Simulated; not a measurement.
# KCl: which structure is lowest, part 2 of 4

3 trial structures of KCl are relaxed, then compared.

DFT r2SCAN, scalar-relativistic, plane waves, PAW. Earlier steps stand in the parts before.

## 8. The relaxation (candidate B)

input.yaml reads:

```yaml
crystal:
  lattice:
    - [0.0, 3.1418713, 3.1418713]
    - [3.1418713, 0.0, 3.1418713]
    - [3.1418713, 3.1418713, 0.0]
  atoms:
    - { symbol: K, position: [0.0, 0.0, 0.0] }
    - { symbol: Cl, position: [0.5, 0.5, 0.5] }
basis:
  ecutwfc: 500
kpoints:
  mp_grid: { grid: [6, 6, 6] }
hamiltonian:
  xc: r2scan
scf:
  occupations: { method: gaussian, width: 0.02 }
output:
  forces: true
  stress: true
  eigenvalues: true
relax:
  adjacent_minimum: "off"
  f_tol: 0.01
  max_steps: 80
  cell: { stress_tol: 0.05 }
```

Started as:

```console
$ dft run input.yaml --threads 1 --pin off --max-ram 3072MiB --backend cpu --events-out ev --progress --plain --runs-dir out
```

What it wrote, cut to the lines that bear on the results:

```text
Warning: RAYON_NUM_THREADS=1 ignored (pool sized by the plan → 1); use --threads N
[...]
Pseudopotentials: kind: paw
Pseudopotential: K, paw, valence charge 9, recommended cutoff 500 eV (meta_gga), K.paw
Pseudopotential: Cl, paw, valence charge 7, recommended cutoff 500 eV (meta_gga), Cl.paw
Functional definition: r2SCAN
[...]
Crystal: 2 atoms, lattice volume = 62.029 Å³
[...]
  F+E_penalty+E_count = -2630.47309991 eV   max|allowed force component| = 4.092e-30 eV/Å   (the final SCF, on the basis selected at the relaxed cell)
  cell:  # Å, volume = 62.1844 Å³
    - [-4.4578907340797673e-35, 3.1444922589710957, 3.1444922589710957]
    - [3.1444922589710957, -1.847016382454264e-34, 3.1444922589710957]
    - [3.1444922589710957, 3.1444922589710957, -1.146458707401508e-34]
  atoms:
    - { symbol: K, position: [9.977021026267902e-38, -2.5940254668296548e-37, -1.3967829436775061e-37] }
    - { symbol: Cl, position: [0.5, 0.5, 0.5] }
```

Wall time 9 s (1 thread of Arm Neoverse V1, shared host); peak memory 0.49 GiB.

The steps of the relaxation:

| step | energy from step 1 (eV/cell) | largest force component (eV/Å) | pressure (GPa) | volume (Å³) |
| --- | --- | --- | --- | --- |
| 1 | 0.0000 | 0.0000 | 0.09 | 62.03 |
| 2 | 0.0000 | 0.0000 | 0.04 | 62.18 |
| 3 | -0.0001 | 0.0000 | 0.04 | 62.18 |

Step 1 is the start. Step 3 repeats the geometry before it on a plane-wave basis chosen anew for that cell, so its energy need not be comparable with the rows above.

Lengths and angles in the start's conventional setting:

|  | before | after | change |
| --- | --- | --- | --- |
| a (Å) | 6.284 | 6.289 | +0.1 % |
| b (Å) | 6.284 | 6.289 | +0.1 % |
| c (Å) | 6.284 | 6.289 | +0.1 % |
| volume (Å³/atom) | 31.01 | 31.09 | +0.3 % |
| shortest distance (Å) | 3.142 | 3.144 | +0.1 % |
| space group (0.01 Å) | Fm-3m | Fm-3m | same |

The run keeps the 48 symmetry operations of the start, so it could not have lowered the symmetry.

## 9. Changing settings: mp_grid.grid [3, 3, 3], scf.algorithm density_mixing

input.yaml reads:

```yaml
crystal:
  lattice:
    - [0.0, 3.144492259, 3.144492259]
    - [3.144492259, 0.0, 3.144492259]
    - [3.144492259, 3.144492259, 0.0]
  atoms:
    - { symbol: K, position: [0.0, 0.0, 0.0] }
    - { symbol: Cl, position: [0.5, 0.5, 0.5] }
basis:
  ecutwfc: 500
kpoints:
  mp_grid: { grid: [3, 3, 3] }
hamiltonian:
  xc: r2scan
scf:
  occupations: { method: gaussian, width: 0.02 }
  algorithm: density_mixing
output:
  forces: true
  eigenvalues: true
  stress: true
```

Started as:

```console
$ dft run input.yaml --threads 1 --pin off --max-ram 3072MiB --backend cpu --events-out ev --progress --plain --runs-dir out
```

What it wrote, cut to the lines that bear on the results:

```text
Warning: RAYON_NUM_THREADS=1 ignored (pool sized by the plan → 1); use --threads N
[...]
[... 4 set-up lines as earlier in the session ...]
[...]
Crystal: 2 atoms, lattice volume = 62.184 Å³
[...]
--- Forces (eV/Å), atoms counted from 1 ---
  atom   1  K     -0.00000000     0.00000000    -0.00000000
  atom   2  Cl     0.00000000    -0.00000000     0.00000000
[...]
--- Stress (GPa, compression-positive) ---
        0.057709      -0.000000      -0.000000
       -0.000000       0.057709       0.000000
       -0.000000       0.000000       0.057709
  P = ⅓ Tr σ = 0.0577 GPa (0.577 kbar)
--- Band table (eV) ---
  k-point 0: bands = ["-27.7454", "-12.2140", "-10.4364", "-10.4364", "-10.4364", "0.4502", "0.4502", "0.4502", "6.2806", "9.4618", "9.4618", "9.4618"]
[...]
```

Wall time 2 s (1 thread of Arm Neoverse V1, shared host); peak memory 0.45 GiB.

```
    run     ending  energy change  pressure (GPa)  gap (eV)  force (eV/Å)  cycles  time
 step 8  converged              0             0.0      5.83          0.00       -   9 s
variant  converged  +1.3 meV/atom             0.1      5.83          0.00       6   2 s
```

Changing the k-point mesh and solver moves the energy by +1.3 meV/atom. Sampling errors of the energy have no fixed sign. The other settings changed steer the path, not the converged energy, so the shift is the mesh's.

## 10. Candidate C: CoSn type (P6/mmm, No. 191)

The structure is hexagonal, space group P6/mmm (No. 191). Conventional cell: a = 6.386 Å, b = 6.386 Å, c = 5.152 Å, α = 90.00°, β = 90.00°, γ = 120.00°. K (site symmetry mmm) has 6 Cl at 3.17 to 3.19 Å and 4 K at 3.19 Å in its first shell of neighbours. Cl (site symmetry 6/mmm) is surrounded by 6 K at 3.19 Å. Cl (site symmetry -6m2) has 6 K at 3.17 Å in its first shell of neighbours.

```xyz
6
Lattice="6.3861 0.0000 0.0000 -3.1930 5.5305 0.0000 0.0000 0.0000 5.1524" Properties=species:S:1:pos:R:3 pbc="T T T"
K     3.1930    0.0000    0.0000
K     1.5965    2.7653    0.0000
K    -1.5965    2.7653    0.0000
Cl    0.0000    0.0000    0.0000
Cl    0.0000    3.6870    2.5762
Cl    3.1930    1.8435    2.5762
```

## 11. Quick check of gap, pressure and forces (candidate C)

input.yaml reads:

```yaml
crystal:
  lattice:
    - [6.386074405, 0.0, 0.0]
    - [-3.1930372025, 5.5305026652, 0.0]
    - [0.0, 0.0, 5.1524009404]
  atoms:
    - { symbol: K, position: [0.5, 0.0, 0.0] }
    - { symbol: K, position: [0.5, 0.5, 0.0] }
    - { symbol: K, position: [0.0, 0.5, 0.0] }
    - { symbol: Cl, position: [0.0, 0.0, 0.0] }
    - { symbol: Cl, position: [0.3333333333, 0.6666666667, 0.5] }
    - { symbol: Cl, position: [0.6666666667, 0.3333333333, 0.5] }
basis:
  ecutwfc: 500
kpoints:
  mp_grid: { grid: [3, 3, 4] }
hamiltonian:
  xc: r2scan
scf:
  occupations: { method: gaussian, width: 0.1 }
  lower_state_search: "off"
output:
  forces: true
  stress: true
  eigenvalues: true
```

Started as:

```console
$ dft run input.yaml --threads 1 --pin off --max-ram 3072MiB --backend cpu --events-out ev --progress --plain --runs-dir out
```

What it wrote, cut to the lines that bear on the results:

```text
[...]
SCF converged after 6 iterations
Free energy (F): -7889.252328 eV
[...]
E sigma→0 (E₀):  -7889.252328 eV
Fermi energy:    3.650377 eV
[...]
--- Forces (eV/Å), atoms counted from 1 ---
  atom   1  K      0.00000000     0.00000000    -0.00000000
  atom   2  K      0.00000000     0.00000000    -0.00000000
  atom   3  K      0.00000000     0.00000000     0.00000000
  atom   4  Cl     0.00000000     0.00000000     0.00000000
  atom   5  Cl    -0.00000000    -0.00000000     0.00000000
  atom   6  Cl     0.00000000     0.00000000    -0.00000000
[...]
--- Stress (GPa, compression-positive) ---
        3.560445      -0.000000       0.000000
       -0.000000       3.560445       0.000000
        0.000000       0.000000      -5.722654
  P = ⅓ Tr σ = 0.4661 GPa (4.661 kbar)
--- Band table (eV; the first three rows and the last of 9) ---
[...]
```

It took 9.3 s on 1 thread of Arm Neoverse V1, shared host; peak memory 0.78 GiB.

The probe gives pressure 0.5 GPa, largest force 0.00 eV/Å, gap on this mesh 4.60 eV. The gap decides the next run's mesh: 6×6×6 points and a smearing of 0.02 eV.

(Continued in part 3 of 4.)
